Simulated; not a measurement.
A run of the program:

input.yaml

```yaml
crystal:
  lattice:
    - [3.063195, 0.0, 0.0]
    - [0.0, 3.063195, 0.0]
    - [0.0, 0.0, 11.815135]
  atoms:
    - { symbol: Au, position: [-0.009266, 0.003916, -0.002234] }
    - { symbol: Sb, position: [0.000734, -0.009552, 0.768699] }
    - { symbol: Sb, position: [0.002607, 0.004429, 0.498334] }
    - { symbol: Sb, position: [-0.001523, 0.013364, 0.230632] }
hamiltonian:
  xc: pbe
  pseudopotentials: { kind: paw }
kpoints:
  mp_grid: { grid: [9, 9, 3] }
scf:
  occupations: { method: fermi_dirac, width: 0.05 }
output:
  forces: true
  stress: true
  eigenvalues: true
```

Potentials or basis: built-in PAW.

Command:

```bash
$ dft run input.yaml --threads 2 --pin off --max-ram 5120MiB --backend cpu --events-out ev --progress --plain --runs-dir out
```

Hardware: 2 threads of Arm Neoverse V2 (shared host).

Problem. How long does it take, and how much memory?

Solution. It took 24 s on 2 threads of Arm Neoverse V2, on a shared host, peak memory 0.58 GiB. Counts: scf iterations 8, plane waves 2167, k points 122, bands 39.
